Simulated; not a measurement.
# Ionisation of No: one atom, several choices of relativity, part 2 of 2

Aim: the ionisation energy of No ([Rn] 5f14 7s2) to No⁺ ([Rn] 5f14 7s1) for each choice of relativity, and which comes nearest the tabulated value.

The radial solver; Kohn-Sham, LDA (Slater exchange, Perdew-Wang correlation), spin-unpolarised, spherical densities. In the logs a row gives level, spin channel, occupation and eigenvalue; Etot, Ekin, Encl (electron-nucleus), Eh (Hartree) and Exc are energies, all in hartree; err is the last residual, it the number of iterations.

### Step 10. Dirac, 2j+1 shares, finite nucleus: No

The run's settings:

```text
Z 102
configuration [Rn] 5f14 7s2
relativity Dirac
functional lda,pw
spin unpolarised
j_filling average
nucleus finite rms 5.8989 fm
c 137.035999084
```

Log:

```text
1s1/2   1   2.0000       -5488.93369482
2s1/2   1   2.0000       -1067.80875875
2p1/2   1   2.0000       -1035.56858143
2p3/2   1   4.0000        -797.46152007
3s1/2   1   2.0000        -277.93978302
3p1/2   1   2.0000        -262.69545342
3p3/2   1   4.0000        -206.37802195
3d3/2   1   4.0000        -182.29840030
3d5/2   1   6.0000        -171.64257282
4s1/2   1   2.0000         -74.70552877
4p1/2   1   2.0000         -67.52463470
4p3/2   1   4.0000         -52.09209506
4d3/2   1   4.0000         -40.74282566
4d5/2   1   6.0000         -38.03534993
4f5/2   1   6.0000         -23.06351963
4f7/2   1   8.0000         -22.30227375
5s1/2   1   2.0000         -17.25210515
5p1/2   1   2.0000         -14.23107210
5p3/2   1   4.0000         -10.14050498
5d3/2   1   4.0000          -5.71961505
5d5/2   1   6.0000          -5.11990016
5f5/2   1   6.0000          -0.26273267
5f7/2   1   8.0000          -0.17682412
6s1/2   1   2.0000          -2.33520025
6p1/2   1   2.0000          -1.43110207
6p3/2   1   4.0000          -0.82296324
7s1/2   1   2.0000          -0.15988157
Etot -36742.01926856245
Ekin 47967.149667755846
Encl -97659.08611882298
Eh 13515.371521096964
Exc -565.4543385922874
err 6.4994440319234435e-09
it 17
```

Highest occupied level: 7s1/2 at -4.351 eV.

### Step 11. Dirac, 2j+1 shares, finite nucleus: No⁺

Changes since step 10:

```diff
@@ -1,3 +1,3 @@
 Z 102
-configuration [Rn] 5f14 7s2
+configuration [Rn] 5f14 7s1
 relativity Dirac
```

Log:

```text
1s1/2   1   2.0000       -5489.19412511
2s1/2   1   2.0000       -1068.06794270
2p1/2   1   2.0000       -1035.82797476
2p3/2   1   4.0000        -797.72062768
3s1/2   1   2.0000        -278.19804414
3p1/2   1   2.0000        -262.95377500
3p3/2   1   4.0000        -206.63625122
3d3/2   1   4.0000        -182.55668778
3d5/2   1   6.0000        -171.90082296
4s1/2   1   2.0000         -74.96388949
4p1/2   1   2.0000         -67.78299650
4p3/2   1   4.0000         -52.35048637
4d3/2   1   4.0000         -41.00120324
4d5/2   1   6.0000         -38.29373149
4f5/2   1   6.0000         -23.32180018
4f7/2   1   8.0000         -22.56056006
5s1/2   1   2.0000         -17.51059839
5p1/2   1   2.0000         -14.48960776
5p3/2   1   4.0000         -10.39927596
5d3/2   1   4.0000          -5.97861593
5d5/2   1   6.0000          -5.37901587
5f5/2   1   6.0000          -0.52243944
5f7/2   1   8.0000          -0.43636356
6s1/2   1   2.0000          -2.59641778
6p1/2   1   2.0000          -1.69229912
6p3/2   1   4.0000          -1.08255188
7s1/2   1   1.0000          -0.37132037
Etot -36741.755940937015
Ekin 47966.71733508754
Encl -97632.30736529533
Eh 13489.117918833905
Exc -565.2838295631223
err 3.9136627677733736e-10
it 16
```

Δ-SCF with Dirac, 2j+1 shares, finite nucleus: 7.166 eV.

### Step 12. Dirac, c × 5: No

The run's settings:

```text
Z 102
configuration [Rn] 5f14 7s2
relativity Dirac
functional lda,pw
spin unpolarised
j_filling average
nucleus point
c 685.18
```

Log:

```text
1s1/2   1   2.0000       -4597.71863672
2s1/2   1   2.0000        -816.48833344
2p1/2   1   2.0000        -792.82441293
2p3/2   1   4.0000        -786.53418271
3s1/2   1   2.0000        -212.46061399
3p1/2   1   2.0000        -200.60480420
3p3/2   1   4.0000        -199.15011554
3d3/2   1   4.0000        -177.05441208
3d5/2   1   6.0000        -176.64609089
4s1/2   1   2.0000         -56.15752097
4p1/2   1   2.0000         -50.48173103
4p3/2   1   4.0000         -50.08708408
4d3/2   1   4.0000         -39.48808503
4d5/2   1   6.0000         -39.38544183
4f5/2   1   6.0000         -24.55647677
4f7/2   1   8.0000         -24.52421253
5s1/2   1   2.0000         -12.14049824
5p1/2   1   2.0000          -9.79533706
5p3/2   1   4.0000          -9.69257517
5d3/2   1   4.0000          -5.53392060
5d5/2   1   6.0000          -5.51116666
5f5/2   1   6.0000          -0.57192331
5f7/2   1   8.0000          -0.56790242
6s1/2   1   2.0000          -1.51298644
6p1/2   1   2.0000          -0.88560487
6p3/2   1   4.0000          -0.87187126
7s1/2   1   2.0000          -0.12930636
Etot -32899.455642003726
Ekin 33126.09926385974
Encl -78327.41053677423
Eh 12808.955261629053
Exc -507.09963071828867
err 1.6990529384775574e-08
it 15
```

The top filled level is 7s1/2, -3.519 eV.

### Step 13. Dirac, c × 5: No⁺

Changes since step 12:

```diff
@@ -1,3 +1,3 @@
 Z 102
-configuration [Rn] 5f14 7s2
+configuration [Rn] 5f14 7s1
 relativity Dirac
```

Log:

```text
1s1/2   1   2.0000       -4597.94421623
2s1/2   1   2.0000        -816.71358581
2p1/2   1   2.0000        -793.04970858
2p3/2   1   4.0000        -786.75947621
3s1/2   1   2.0000        -212.68566207
3p1/2   1   2.0000        -200.82985893
3p3/2   1   4.0000        -199.37516985
3d3/2   1   4.0000        -177.27948084
3d5/2   1   6.0000        -176.87115926
4s1/2   1   2.0000         -56.38259929
4p1/2   1   2.0000         -50.70681005
4p3/2   1   4.0000         -50.31216277
4d3/2   1   4.0000         -39.71316260
4d5/2   1   6.0000         -39.61051930
4f5/2   1   6.0000         -24.78153084
4f7/2   1   8.0000         -24.74926660
5s1/2   1   2.0000         -12.36554313
5p1/2   1   2.0000         -10.02039147
5p3/2   1   4.0000          -9.91763079
5d3/2   1   4.0000          -5.75899581
5d5/2   1   6.0000          -5.73624225
5f5/2   1   6.0000          -0.79682814
5f7/2   1   8.0000          -0.79280483
6s1/2   1   2.0000          -1.73734586
6p1/2   1   2.0000          -1.10872896
6p3/2   1   4.0000          -1.09492190
7s1/2   1   1.0000          -0.30313081
Etot -32899.241189176486
Ekin 33125.89700113754
Encl -78304.34392352428
Eh 12786.158449234303
Exc -506.9527160240457
err 7.828940353752479e-09
it 15
```

Δ-SCF with Dirac, c × 5: 5.836 eV.

### Step 14. Dirac, c × 100: No

The run's settings:

```text
Z 102
configuration [Rn] 5f14 7s2
relativity Dirac
functional lda,pw
spin unpolarised
j_filling average
nucleus point
c 13703.59991
```

Log:

```text
1s1/2   1   2.0000       -4571.37918656
2s1/2   1   2.0000        -809.36631118
2p1/2   1   2.0000        -785.99258388
2p3/2   1   4.0000        -785.97706965
3s1/2   1   2.0000        -210.57829857
3p1/2   1   2.0000        -198.83426032
3p3/2   1   4.0000        -198.83067604
3d3/2   1   4.0000        -176.81253290
3d5/2   1   6.0000        -176.81151419
4s1/2   1   2.0000         -55.62666375
4p1/2   1   2.0000         -49.99942533
4p3/2   1   4.0000         -49.99845331
4d3/2   1   4.0000         -39.42963462
4d5/2   1   6.0000         -39.42937866
4f5/2   1   6.0000         -24.60910297
4f7/2   1   8.0000         -24.60902216
5s1/2   1   2.0000         -11.99741046
5p1/2   1   2.0000          -9.67348896
5p3/2   1   4.0000          -9.67323608
5d3/2   1   4.0000          -5.52545175
5d5/2   1   6.0000          -5.52539502
5f5/2   1   6.0000          -0.58436899
5f7/2   1   8.0000          -0.58435889
6s1/2   1   2.0000          -1.49356035
6p1/2   1   2.0000          -0.87380526
6p3/2   1   4.0000          -0.87377154
7s1/2   1   2.0000          -0.12864588
Etot -32783.529058777895
Ekin 32775.943812050755
Encl -77839.64126798487
Eh 12785.614862795606
Exc -505.4464656393826
err 1.603683953429165e-08
it 14
```

Highest occupied level: 7s1/2 at -3.501 eV.

### Step 15. Dirac, c × 100: No⁺

Changes since step 14:

```diff
@@ -1,3 +1,3 @@
 Z 102
-configuration [Rn] 5f14 7s2
+configuration [Rn] 5f14 7s1
 relativity Dirac
```

Log:

```text
1s1/2   1   2.0000       -4571.60373928
2s1/2   1   2.0000        -809.59055014
2p1/2   1   2.0000        -786.21686417
2p3/2   1   4.0000        -786.20134994
3s1/2   1   2.0000        -210.80234255
3p1/2   1   2.0000        -199.05831044
3p3/2   1   4.0000        -199.05472617
3d3/2   1   4.0000        -177.03659695
3d5/2   1   6.0000        -177.03557824
4s1/2   1   2.0000         -55.85073514
4p1/2   1   2.0000         -50.22349742
4p3/2   1   4.0000         -50.22252540
4d3/2   1   4.0000         -39.65370578
4d5/2   1   6.0000         -39.65344982
4f5/2   1   6.0000         -24.83315185
4f7/2   1   8.0000         -24.83307104
5s1/2   1   2.0000         -12.22144415
5p1/2   1   2.0000          -9.89753118
5p3/2   1   4.0000          -9.89727829
5d3/2   1   4.0000          -5.74951043
5d5/2   1   6.0000          -5.74945369
5f5/2   1   6.0000          -0.80825115
5f7/2   1   8.0000          -0.80824105
6s1/2   1   2.0000          -1.71683742
6p1/2   1   2.0000          -1.09582135
6p3/2   1   4.0000          -1.09578745
7s1/2   1   1.0000          -0.30152952
Etot -32783.315721104285
Ekin 32775.74487060173
Encl -77816.68156087067
Eh 12762.921156095137
Exc -505.30018693048515
err 6.877790910163056e-09
it 15
```

Dirac, c × 100 gives an ionisation energy of 5.805 eV.

### Step 16. Dirac, c × 1.25: No

The run's settings:

```text
Z 102
configuration [Rn] 5f14 7s2
relativity Dirac
functional lda,pw
spin unpolarised
j_filling average
nucleus point
c 171.295
```

Log:

```text
1s1/2   1   2.0000       -5084.86646018
2s1/2   1   2.0000        -950.86682349
2p1/2   1   2.0000        -921.33625973
2p3/2   1   4.0000        -794.10508765
3s1/2   1   2.0000        -247.69467923
3p1/2   1   2.0000        -233.68603055
3p3/2   1   4.0000        -203.82627931
3d3/2   1   4.0000        -180.51383889
3d5/2   1   6.0000        -173.79010224
4s1/2   1   2.0000         -66.12215687
4p1/2   1   2.0000         -59.53526915
4p3/2   1   4.0000         -51.38450892
4d3/2   1   4.0000         -40.31981279
4d5/2   1   6.0000         -38.61797195
4f5/2   1   6.0000         -23.68145506
4f7/2   1   8.0000         -23.18173057
5s1/2   1   2.0000         -14.86563875
5p1/2   1   2.0000         -12.12659256
5p3/2   1   4.0000          -9.97879611
5d3/2   1   4.0000          -5.65514370
5d5/2   1   6.0000          -5.27784760
5f5/2   1   6.0000          -0.37936054
5f7/2   1   8.0000          -0.32046333
6s1/2   1   2.0000          -1.92071541
6p1/2   1   2.0000          -1.14377327
6p3/2   1   4.0000          -0.84097633
7s1/2   1   2.0000          -0.14353123
Etot -35006.447412406196
Ekin 40442.11174633332
Encl -88119.99403120481
Eh 13209.420343953834
Exc -537.9854714885372
err 9.514436787758465e-09
it 16
```

7s1/2 is the highest filled level (-3.906 eV).

### Step 17. Dirac, c × 1.25: No⁺

Changes since step 16:

```diff
@@ -1,3 +1,3 @@
 Z 102
-configuration [Rn] 5f14 7s2
+configuration [Rn] 5f14 7s1
 relativity Dirac
```

Log:

```text
1s1/2   1   2.0000       -5085.11126979
2s1/2   1   2.0000        -951.11093991
2p1/2   1   2.0000        -921.58047876
2p3/2   1   4.0000        -794.34921887
3s1/2   1   2.0000        -247.93832024
3p1/2   1   2.0000        -233.92969548
3p3/2   1   4.0000        -204.06992123
3d3/2   1   4.0000        -180.75751095
3d5/2   1   6.0000        -174.03376135
4s1/2   1   2.0000         -66.36588111
4p1/2   1   2.0000         -59.77899409
4p3/2   1   4.0000         -51.62823685
4d3/2   1   4.0000         -40.56353450
4d5/2   1   6.0000         -38.86169373
4f5/2   1   6.0000         -23.92512232
4f7/2   1   8.0000         -23.42539946
5s1/2   1   2.0000         -15.10941574
5p1/2   1   2.0000         -12.37039826
5p3/2   1   4.0000         -10.22267769
5d3/2   1   4.0000          -5.89913026
5d5/2   1   6.0000          -5.52186682
5f5/2   1   6.0000          -0.62344828
5f7/2   1   8.0000          -0.56448278
6s1/2   1   2.0000          -2.16542091
6p1/2   1   2.0000          -1.38782228
6p3/2   1   4.0000          -1.08376517
7s1/2   1   1.0000          -0.33647566
Etot -35006.20947253901
Ekin 40441.81968069801
Encl -88094.90514040818
Eh 13184.70195442808
Exc -537.8259672569161
err 1.0698149808462781e-08
it 16
```

Δ-SCF with Dirac, c × 1.25: 6.475 eV.

### Step 18. Results

This closing draws on all 2 parts.

```
                         relativity  E(No) (hartree)  Δ-SCF (eV)  −ε(HOMO) (eV)  <r> HOMO (bohr)  error (eV)
                   non-relativistic      -32783.2415       5.805          3.501            4.493       -0.82
                scalar-relativistic      -36574.8736       7.162          4.345            3.708       +0.54
                 Dirac, 2j+1 shares      -36794.1342       7.187          4.365            3.707       +0.56
scalar-relativistic, finite nucleus      -36524.2630       7.141          4.331            3.717       +0.51
 Dirac, 2j+1 shares, finite nucleus      -36742.0193       7.166          4.351            3.716       +0.54
                       Dirac, c × 5      -32899.4556       5.836          3.519            4.470       -0.79
                     Dirac, c × 100      -32783.5291       5.805          3.501            4.493       -0.82
                    Dirac, c × 1.25      -35006.4474       6.475          3.906            4.054       -0.15
```

The NIST Atomic Spectra Database lists 6.626 eV (measured). The smallest miss is that of scalar-relativistic, finite nucleus (+0.51 eV), the largest that of non-relativistic (-0.82 eV). Runs with a scaled speed of light are not ranked. The ionisation energies span 1.38 eV, the total energies of No 109142 eV (scaled speeds of light included): most of the change in the total cancels in the difference. From the non-relativistic level to Dirac, 2j+1 shares, finite nucleus the 1s level goes from -124392 to -149361 eV and the ionisation energy moves by +1.36 eV. Levels marked c × scale the speed of light and are no model of nature. Spin polarisation and multiplet splitting of open shells are left out at every level.

Time and hardware: 16 timed runs behind this needed 0.19 to 0.32 s of wall time each (median 0.29 s), on one thread (processor not recorded).
